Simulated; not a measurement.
## MoPd: the effect of functional

MoPd:

```
CELL_PARAMETERS angstrom
1.37835 0.79579 4.61360
-1.37835 0.79579 4.61360
0.00000 -1.59159 4.61360
ATOMIC_POSITIONS crystal
Pd 0.50000 0.50000 0.50000
Mo 0.00000 0.00000 0.00000
```

The cell comes from a database or a generator and needn't be the stable form of this composition.

The cell isn't the ideal one: volume scaled by 0.98.

Alike in all runs:

```yaml
Program: an electronic-structure code
Task: single point
Potentials_or_basis: built-in PAW
k_mesh: 11 × 11 × 11
Occupations: fermi-dirac, width 0.05 eV
Spin: no spin polarisation
```

Problem. One run gave: pressure -10.8 GPa. Which functional did it use?
A. LDA
B. PBEsol
C. r2SCAN

Solution. A.

| functional | cutoff | pressure (GPa) |
| --- | --- | --- |
| LDA | 420 eV (not typed: the program's choice for these potentials) | -10.8 |
| PBEsol | 420 eV (not typed: the program's choice for these potentials) | -5.7 |
| r2SCAN | 500 eV (not typed: the program's choice for these potentials) | -1.1 |

Caveats: the PAW data sets come from PBE, with cores solved anew for the run's functional, which leaves a small shift of forces and pressure.

Runs at the PBE level aren't shown here.

Wall times with 2 atoms in the input: PBEsol single point, 8.1 s; LDA single point, 11 s; r2SCAN single point, 22 s. They ran on 2 threads of Intel Xeon at 2.5 GHz (Skylake/Cascade Lake). This isn't a like-for-like benchmark. The hosts were shared with other jobs. The program was a development build.
